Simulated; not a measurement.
# ZrO2: structure and electronic properties, part 3 of 3

This session takes ZrO2 and sets out to relax cell and atoms and see whether it has a gap, which orbitals make up the states near it and how charge is shared.

DFT PBE, scalar-relativistic, plane waves, PAW. The steps go on from the part before.

### 4 Bands, states and charges

Input file input.yaml:

```yaml
crystal:
  lattice:
    - [5.3238074398, 0.0, 0.0]
    - [0.0, 5.097899056, 0.0]
    - [0.0, 0.0, 5.1278547588]
  atoms:
    - { symbol: Zr, position: [0.9693718059, 0.734233545, 0.7501259482] }
    - { symbol: Zr, position: [0.0306281941, 0.265766455, 0.2501259482] }
    - { symbol: Zr, position: [0.4693718059, 0.265766455, 0.7501259482] }
    - { symbol: Zr, position: [0.5306281941, 0.734233545, 0.2501259482] }
    - { symbol: O, position: [0.6354842073, 0.9349096412, 0.89532637] }
    - { symbol: O, position: [0.3645157927, 0.0650903588, 0.39532637] }
    - { symbol: O, position: [0.1354842073, 0.0650903588, 0.89532637] }
    - { symbol: O, position: [0.8645157927, 0.9349096412, 0.39532637] }
    - { symbol: O, position: [0.7739613019, 0.4653607408, -0.0014523182] }
    - { symbol: O, position: [0.2260386981, 0.5346392592, 0.4985476818] }
    - { symbol: O, position: [0.2739613019, 0.5346392592, -0.0014523182] }
    - { symbol: O, position: [0.7260386981, 0.4653607408, 0.4985476818] }
basis:
  ecutwfc: 420
kpoints:
  mp_grid: { grid: [4, 6, 6] }
  band_path:
    path:
      - [[0.0, 0.0, 0.0], [0.5, 0.0, 0.0], [0.5, 0.5, 0.0], [0.0, 0.5, 0.0], [0.0, 0.0, 0.0], [0.0, 0.0, 0.5], [0.5, 0.0, 0.5], [0.5, 0.5, 0.5], [0.0, 0.5, 0.5], [0.0, 0.0, 0.5]]
      - [[0.5, 0.0, 0.0], [0.5, 0.0, 0.5]]
      - [[0.0, 0.5, 0.0], [0.0, 0.5, 0.5]]
      - [[0.5, 0.5, 0.0], [0.5, 0.5, 0.5]]
    npoints: 10
hamiltonian:
  xc: pbe
scf:
  occupations: { method: gaussian, width: 0.02 }
  n_extra_bands: 30
output:
  forces: true
  stress: true
  eigenvalues: true
  populations: true
  dos: { projected: true, de: 0.02, nscf_kmesh: { grid: [6, 9, 9] } }
  bader: false
```

Launch:

```sh
$ dft run input.yaml --threads 8 --pin off --max-ram 22528MiB --backend cpu --events-out ev --progress --plain --runs-dir out
```

The program printed:

```text
Warning: RAYON_NUM_THREADS=8 ignored (pool sized by the plan → 8); use --threads N
scf.n_extra_bands = 30 over 48 filled bands (N_el = 96.0): the run solves 78 bands
Engine: dft, x86_64-unknown-linux-gnu
Pseudopotentials: kind: paw
Pseudopotential: Zr, paw, valence charge 12, recommended cutoff 420 eV (normal), Zr.paw
Pseudopotential: O, paw, valence charge 6, recommended cutoff 420 eV (normal), O.paw
Functional definition: PBE
  parameter kappa = 0.804
  parameter beta = 0.06672455060314922
  exchange = pbe_x(kappa = kappa, mu = beta*pi^2/3)
  correlation = pbe_c(beta = beta)
Crystal: 12 atoms, lattice volume = 139.171 Å³
Basis set: ecut = 420 eV, 2709 PW (Γ), exchange–correlation on 72×72×72 points (8 copies of the dense FFT grid, shifted against one another)
Bands: 78, of which v1, the nominal top of the filled ones, is band 48 counted from 1 (47 counted from 0)
Symmetry: 4 space group operations
Space group: Pca21 (ITA 29), of the structure as read, at distance tolerance 5.2e-5 Å
k-points: 48 of 144 (time reversal used)
Non-local potential: Zr, projectors of the file, l = 0: 3, l = 1: 2, l = 2: 2, l = 3: 2
Non-local potential: O, projectors of the file, l = 0: 2, l = 1: 2, l = 2: 1
PAW form: soft (Blöchl's): semilocal exchange-correlation on the pseudo side does not see the compensation charge
PAW one-centre angular grid: Zr, 590 points (default); XC on 64 Gauss nodes
PAW one-centre angular grid: O, 110 points (default); XC on 64 Gauss nodes
Initial density: superposition of atomic densities (neutral atoms: chi_scale 0, normalization atom), corrected by the library's trained network
Initial wavefunctions: pseudopotential atomic-orbital guess
Functional: x = pbe(κ = 0.804, μ = 0.2195149727645171), c = pbe(β = 0.06672455060314922)
SCF iter   1: F=—  HF=-21295.849251 eV  |F-HF|=—  |Δ(HF+E_count)|=         —  Δρ=4.10e-3  dr2=1.98e-2  ethr=1.77e-3  ⟨swp⟩=6.0  Hψ=15083  notcnv=0  defer=360
preconditioner: auto → Resta (q_TF=auto, 2.565 Å⁻¹)  ε∞=3.2  [insulator: Δε(μ)=3.907 eV  Ē_g=19.876 eV  σ=0.020 eV  W_gap=1.00  n_scr=32 (ndim 8)  ℏωp=29.5 eV  f_vac=0.007  D(μ)=0.00/eV (n_scr^D=0)  ε∞_Penn≈3.2]
SCF iter   2: F=—  HF=-21295.847300 eV  |F-HF|=—  |Δ(HF+E_count)|=   1.95e-3  Δρ=1.99e-3  dr2=5.74e-3  ethr=2.06e-5  ⟨swp⟩=1.6  Hψ=4557  notcnv=0  defer=952
SCF iter   3: F=—  HF=-21295.847012 eV  |F-HF|=—  |Δ(HF+E_count)|=   2.88e-4  Δρ=2.71e-4  dr2=2.01e-4  ethr=5.97e-6  ⟨swp⟩=2.0  Hψ=4004  notcnv=0  defer=952
SCF iter   4: F=—  HF=-21295.846971 eV  |F-HF|=—  |Δ(HF+E_count)|=   4.06e-5  Δρ=5.91e-5  dr2=4.16e-6  ethr=2.10e-7  ⟨swp⟩=2.0  Hψ=4731  notcnv=0  defer=952
SCF iter   5: F=—  HF=-21295.846815 eV  |F-HF|=—  |Δ(HF+E_count)|=   1.56e-4  Δρ=1.22e-5  dr2=1.34e-7  ethr=4.33e-9  ⟨swp⟩=2.0  Hψ=4820  notcnv=0  defer=952
SCF iter   6: F=-21295.846815 eV  HF=-21295.846815 eV  |F-HF|=2.95e-9  |Δ(HF+E_count)|=   1.26e-7  Δρ=2.50e-6  dr2=7.00e-9  ethr=1.04e-10  ⟨swp⟩=9.8  Hψ=16819  notcnv=0
SCF 1 converged in 6 iterations: F = -21295.846815 eV  dr2 = 7.00e-9
NSCF: frozen V_eff on 124 k-points
NSCF: frozen V_eff on 100 k-points
SCF converged after 6 iterations
Free energy (F): -21295.846815 eV
Harris-Foulkes:  -21295.846815 eV  (|F-HF|=2.95e-9)
Internal energy: -21295.846815 eV  (E = F + TS)
E sigma→0 (E₀):  -21295.846815 eV
Fermi energy:    12.744370 eV
--- Per-component energies (eV) ---
  E_band       = -337.230421
  E_kinetic    = 2744.211709
  E_local      = -4820.628969  (includes V_loc(G=0)·N_el)
  E_nonlocal   = 685.653913
  E_hartree    = 1590.766429
  E_xc         = -1245.661541
  E_vxc        = -1528.268477  (∫ρ·V_xc dr)
  E_paw        = -13075.282361  (= ΣΔE_a)
  E_vpaw       = -599.750894  (= ΣTr[D̂ρ^β])
  E_aug_tail   = 0.019832  (compensation charges beyond the density's cutoff)
  E_ewald      = -7174.925828
  E_smearing   = -0.000000  (= −TS)
  E_closure    = 0.000000  (closes the sum)
  Σ components = -21295.846815   (vs F -21295.846815, Δ=0.00e0)
--- Forces (eV/Å), atoms counted from 1 ---
  atom   1  Zr     0.00059409    -0.00238539    -0.00043751
  atom   2  Zr    -0.00059409     0.00238539    -0.00043751
  atom   3  Zr     0.00059409     0.00238539    -0.00043751
  atom   4  Zr    -0.00059409    -0.00238539    -0.00043751
  atom   5  O      0.00052342    -0.00026402     0.00057565
  atom   6  O     -0.00052342     0.00026402     0.00057565
  atom   7  O      0.00052342     0.00026402     0.00057565
  atom   8  O     -0.00052342    -0.00026402     0.00057565
  atom   9  O      0.00040491     0.00047461    -0.00013576
  atom  10  O     -0.00040491    -0.00047461    -0.00013576
  atom  11  O      0.00040491    -0.00047461    -0.00013576
  atom  12  O     -0.00040491     0.00047461    -0.00013576
  max |Σ_I F_I| component: 9.49e-6 eV/Å
--- Stress (GPa, compression-positive) ---
        0.010735       0.000000       0.000000
        0.000000       0.019546       0.000000
        0.000000       0.000000       0.012924
  P = ⅓ Tr σ = 0.0144 GPa (0.144 kbar)
--- Band table (eV; the first three rows and the last of 48) ---
  k-point 0: bands = ["-36.8697", "-36.8168", "-36.8150", "-36.8117", "-15.4050", "-15.4023", "-15.3741", "-15.0244", "-14.9537", "-14.9191", "-14.9156", "-14.8881", "-14.8714", "-14.7591", "-14.7411", "-14.7324", "-6.7982", "-5.7101", "-5.5831", "-5.5571", "-4.9103", "-4.9043", "-4.8840", "-4.6830", "5.7689", "5.8749", "5.9993", "6.3339", "6.5379", "6.5908", "7.8702", "7.8902", "8.0168", "8.0777", "8.4259", "8.5862", "8.8274", "8.9102", "9.0088", "9.3489", "9.3770", "9.6479", "9.7499", "9.8972", "10.0563", "10.5601", "10.6929", "10.8143", "15.1712", "15.1770", "15.4101", "15.6529", "15.6621", "15.9456", "16.1564", "16.4232", "16.6410", "16.9744", "17.0139", "17.0610", "17.3003", "17.3721", "17.9739", "18.3028", "18.5336", "19.2246", "19.8798", "19.9286", "19.9888", "23.0499", "23.7481", "23.7508", "23.8829", "24.3326", "24.6913", "25.2527", "25.2711", "25.3820"]
  k-point 1: bands = ["-36.8658", "-36.8166", "-36.8156", "-36.8151", "-15.3735", "-15.3698", "-15.3556", "-15.0522", "-14.9463", "-14.9456", "-14.9318", "-14.8871", "-14.8513", "-14.7734", "-14.7698", "-14.7508", "-6.6837", "-5.6976", "-5.5666", "-5.5627", "-4.9980", "-4.8976", "-4.8825", "-4.7297", "5.8913", "5.9106", "6.0724", "6.3964", "6.5952", "6.8726", "7.6942", "7.7704", "7.8984", "8.0706", "8.2590", "8.6402", "8.6712", "8.8511", "8.9343", "9.4091", "9.4812", "9.6029", "9.8370", "9.8899", "9.9306", "10.5126", "10.6541", "10.7480", "15.0109", "15.1795", "15.4003", "15.5952", "15.7905", "16.0148", "16.1485", "16.1877", "16.7762", "17.1279", "17.1468", "17.2019", "17.4170", "17.4272", "18.0788", "18.2734", "18.5745", "19.2689", "19.8070", "19.8330", "19.8930", "22.6299", "22.9961", "23.7452", "24.0418", "24.5413", "24.6132", "25.1865", "25.6260", "25.7957"]
  k-point 2: bands = ["-36.8552", "-36.8262", "-36.8163", "-36.8154", "-15.3025", "-15.2960", "-15.2754", "-15.1308", "-15.0252", "-14.9387", "-14.9258", "-14.9216", "-14.8371", "-14.8233", "-14.7972", "-14.7753", "-6.3746", "-5.6657", "-5.6288", "-5.5917", "-5.1130", "-4.8853", "-4.8793", "-4.8564", "5.9335", "6.1763", "6.5628", "6.5816", "6.8203", "7.2651", "7.2971", "7.3339", "7.5903", "8.0526", "8.2272", "8.3911", "8.6886", "8.7961", "8.9776", "9.0349", "9.1197", "9.4731", "9.8778", "9.9847", "10.2388", "10.4915", "10.5822", "10.6287", "14.8102", "15.1050", "15.2234", "15.4562", "16.0119", "16.1075", "16.1409", "16.1906", "17.0308", "17.1968", "17.2439", "17.2789", "17.5243", "17.7198", "18.3774", "18.6605", "18.6815", "19.3856", "19.5882", "19.6165", "19.6605", "21.2043", "22.9937", "23.4653", "24.5593", "24.5734", "24.6814", "24.9453", "25.8452", "26.4883"]
  k-point 47: bands = ["-36.8282", "-36.8282", "-36.8282", "-36.8282", "-15.3765", "-15.3765", "-15.3765", "-15.3765", "-14.8390", "-14.8390", "-14.8390", "-14.8390", "-14.7908", "-14.7908", "-14.7908", "-14.7908", "-5.9427", "-5.9427", "-5.9427", "-5.9427", "-4.8123", "-4.8123", "-4.8123", "-4.8123", "6.8568", "6.8568", "6.8568", "6.8568", "7.0639", "7.0639", "7.0639", "7.0639", "8.1962", "8.1962", "8.1962", "8.1962", "8.8144", "8.8144", "8.8144", "8.8144", "9.4138", "9.4138", "9.4138", "9.4138", "9.9991", "9.9991", "9.9991", "9.9991", "14.8703", "14.8703", "14.8703", "14.8703", "15.8317", "15.8317", "15.8317", "15.8317", "16.7584", "16.7584", "16.7584", "16.7584", "18.4710", "18.4710", "18.4710", "18.4710", "19.7464", "19.7464", "19.7464", "19.7464", "21.7364", "21.7364", "21.7364", "21.7364", "24.0012", "24.0012", "24.0012", "24.0012", "27.9609", "27.9609"]
--- Löwdin populations: 12 sites ---
  site symbol       q [e]
     0     Zr     10.5428
     1     Zr     10.5428
     2     Zr     10.5428
     3     Zr     10.5428
     4      O      6.6758
     5      O      6.6758
     6      O      6.6758
     7      O      6.6758
     8      O      6.6809
     9      O      6.6809
    10      O      6.6809
    11      O      6.6809
  spilling = 0.004191 (of n_electrons = 96.000000)
```

Wall time 32 s (8 threads of an x86-64 CPU, shared host); peak memory 1.6 GiB.

Per atom:

```csv
atom,Löwdin electrons
Zr1,10.54
Zr2,10.54
Zr3,10.54
Zr4,10.54
O5,6.68
O6,6.68
O7,6.68
O8,6.68
O9,6.68
O10,6.68
O11,6.68
O12,6.68
```

The Löwdin counts miss 0.40 of the 96 electrons, which the atomic orbitals do not span, so they are no charges.

From bands.tsv, the levels nearest the gap at the path's corners, in eV from the valence-band top:

```
point  band 45  band 46  band 47  band 48  band 49  band 50  band 51  band 52
    Γ    -0.76    -0.25    -0.12     0.00     4.36     4.36     4.60     4.84
    X    -0.65    -0.65    -0.40    -0.40     4.49     4.49     4.86     4.86
    S    -0.69    -0.69    -0.46    -0.46     4.19     4.19     4.42     4.42
    Y    -0.70    -0.40    -0.17    -0.13     3.86     4.26     4.36     4.86
    Γ    -0.76    -0.25    -0.12     0.00     4.36     4.36     4.60     4.84
    Z    -0.37    -0.37    -0.25    -0.25     4.00     4.00     4.51     4.51
    U    -0.67    -0.67    -0.67    -0.67     4.46     4.46     4.46     4.46
    R    -0.82    -0.82    -0.82    -0.82     4.06     4.06     4.06     4.06
    T    -0.89    -0.89    -0.36    -0.36     3.96     3.96     4.22     4.22
    Z    -0.37    -0.37    -0.25    -0.25     4.00     4.00     4.51     4.51
    X    -0.65    -0.65    -0.40    -0.40     4.49     4.49     4.86     4.86
    U    -0.67    -0.67    -0.67    -0.67     4.46     4.46     4.46     4.46
    Y    -0.70    -0.40    -0.17    -0.13     3.86     4.26     4.36     4.86
    T    -0.89    -0.89    -0.36    -0.36     3.96     3.96     4.22     4.22
    S    -0.69    -0.69    -0.46    -0.46     4.19     4.19     4.42     4.42
    R    -0.82    -0.82    -0.82    -0.82     4.06     4.06     4.06     4.06
```

Highest filled and lowest empty level along the path:

```
distance (1/Å)  highest filled (eV)  lowest empty (eV)
          0.00                 0.00               4.36
          0.24                -0.19               4.39
          0.47                -0.37               4.47
          0.71                -0.43               4.43
          0.96                -0.47               4.26
          1.21                -0.46               4.19
          1.44                -0.26               4.04
          1.68                -0.11               3.88
          1.92                -0.15               3.91
          2.17                -0.04               4.24
          2.41                 0.00               4.36
          2.66                -0.09               4.15
          2.90                -0.22               3.96
          3.14                -0.28               4.02
          3.38                -0.51               4.18
          3.62                -0.67               4.46
          3.86                -0.55               4.16
          4.11                -0.71               4.00
          4.35                -0.71               3.97
          4.59                -0.46               3.92
          4.82                -0.36               3.96
          5.07                -0.29               3.91
          5.31                -0.25               3.98
          5.50                -0.41               4.48
          5.74                -0.46               4.37
          5.99                -0.61               4.40
          6.17                -0.14               3.92
          6.42                -0.24               4.02
          6.66                -0.36               3.96
          6.85                -0.52               4.11
          7.09                -0.64               3.97
```

States per cell in windows of 1 eV, from dos.tsv and pdos.tsv (zero at the valence-band top):

```csv
from,to,total,Zr 4d,O 2p
-5,-4,8.42,2.26,5.79
-4,-3,9.32,1.98,6.89
-3,-2,9.62,1.32,7.81
-2,-1,11.46,1.10,9.95
-1,0,9.17,0.45,8.50
0,1,0.00,0.00,0.00
1,2,0.00,0.00,0.00
2,3,0.00,0.00,0.00
3,4,0.88,0.78,0.07
4,5,8.90,7.68,0.90
5,6,8.95,7.06,1.21
6,7,6.06,4.39,0.95
7,8,7.62,5.00,1.42
8,9,7.11,4.36,1.82
```

Below -5 eV lie 48 or so more states.

### 5 Summary of results

The summary covers parts 1 to 3. Changes of volume or cell count from the first structure of part 1.

| quantity | value |
| --- | --- |
| relaxed cell | a = 5.324 Å, b = 5.098 Å, c = 5.128 Å, α = 90.00°, β = 90.00°, γ = 90.00° |
| space group (0.01 Å) | Pca2_1 (No. 29) |
| volume | 11.60 Å³/atom |
| formation energy (elements from runs with the same settings, not shown) | -3.40 eV/atom |
| gap | 3.86 eV, indirect on the path |

**Reading.** Relaxation raised the volume by 2.8 %. PBE usually gives cells somewhat too large. It has a gap of 3.86 eV, with the valence top at Γ and the conduction bottom at Y on the path. Of the projected weight, the top eV of the valence band is O 2p (94 %), and the lowest eV of the conduction band Zr 4d (88 %).

These are semilocal Kohn-Sham gaps, which aren't the measured quantity. Such gaps usually fall short of the measured ones.
